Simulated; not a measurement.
# C (Diamond): elastic constants

This session takes C (Diamond) and sets out to compute the elastic constants.

Program: an electronic-structure code. Level of theory: DFT PBE, scalar-relativistic, plane waves, PAW. These are calculated values, not measurements.

1 further run of the same task is left out (set aside as unsound or not needed).

**1. Starting point**

Symmetry: Fd-3m, No. 227, cubic system. Conventional cell: a = 3.572 Å, b = 3.572 Å, c = 3.572 Å, α = 90.00°, β = 90.00°, γ = 90.00°. C (site symmetry -43m) has 4 C at 1.55 Å as nearest neighbours.

As a file:

```cif
data_structure
_symmetry_space_group_name_H-M 'P 1'
_symmetry_Int_Tables_number 1
_cell_length_a 2.5255
_cell_length_b 2.5255
_cell_length_c 2.5255
_cell_angle_alpha 60.000
_cell_angle_beta 60.000
_cell_angle_gamma 60.000
_cell_volume 11.39
loop_
_atom_site_label
_atom_site_type_symbol
_atom_site_fract_x
_atom_site_fract_y
_atom_site_fract_z
_atom_site_occupancy
C1 C 0.00000 0.00000 0.00000 1
C2 C 0.25000 0.25000 0.25000 1
```

This cell was relaxed beforehand with the same method: volume 5.70 Å³/atom, gap on the mesh 4.15 eV.

**2. Elastic constants, atoms relaxed**

The input, input.yaml:

```yaml
crystal:
  lattice:
    - [0.0, 1.7857964165, 1.7857964165]
    - [1.7857964165, 0.0, 1.7857964165]
    - [1.7857964165, 1.7857964165, 0.0]
  atoms:
    - { symbol: C, position: [0.0, 0.0, 0.0] }
    - { symbol: C, position: [0.25, 0.25, 0.25] }
basis:
  ecutwfc: 420
kpoints:
  mp_grid: { grid: [12, 12, 12] }
hamiltonian:
  xc: pbe
scf:
  occupations: { method: fixed }
output:
  forces: true
  stress: true
  eigenvalues: true
elastic:
  mode: relaxed_ion
  stencil: two_point
```

Command:

```console
dft run input.yaml --threads 1 --pin off --max-ram 2560MiB --backend cpu --events-out ev --progress --plain --runs-dir out
```

Before running it: what results should come out? Wanted: C11, C12, C44; B, G, E; Poisson ratio; Debye temperature.

As calculated:

```
                    quantity               value
 C11, C12, C44 (relaxed-ion)  1052, 125, 558 GPa
B, G, E (Hill) (relaxed-ion)  434, 518, 1112 GPa
 Poisson ratio (relaxed-ion)                0.07
           Debye temperature              2212 K
```

**Reading.** The tensor is positive definite (least eigenvalue 558 GPa), so the crystal resists every homogeneous strain. By Pugh's rule of thumb B/G = 0.84 (under 1.75) points to a brittle solid; the elastic response is close to isotropic. Measured bulk modulus of C: 444.8 GPa (quoted in “Equation of state of cubic boron nitride at high pressures and temperatures”, 2007, arxiv:cond-mat/0702656). This calculation gives 434 GPa (-2.5 %). 3 values of this kind are on record (442 to 444.8 GPa); this one was drawn at random among those near their median, those with a stated uncertainty first. The run is for a static lattice at zero temperature.

**Sources of the measured values.**

From “Equation of state of cubic boron nitride at high pressures and temperatures”, 2007, arxiv:cond-mat/0702656, for a bulk crystal of C: bulk modulus 444.8 ± 0.8 GPa.

Wall time of the runs with 2 atoms in the input: PBE cell relaxation (2 runs), 2.7 to 3.3 s each; PBE elastic-constant run, 15 s. They ran on one thread of Arm Neoverse V1. The times give a sense of scale, and aren't a controlled comparison. The hosts were shared with other jobs. The program was a development build.
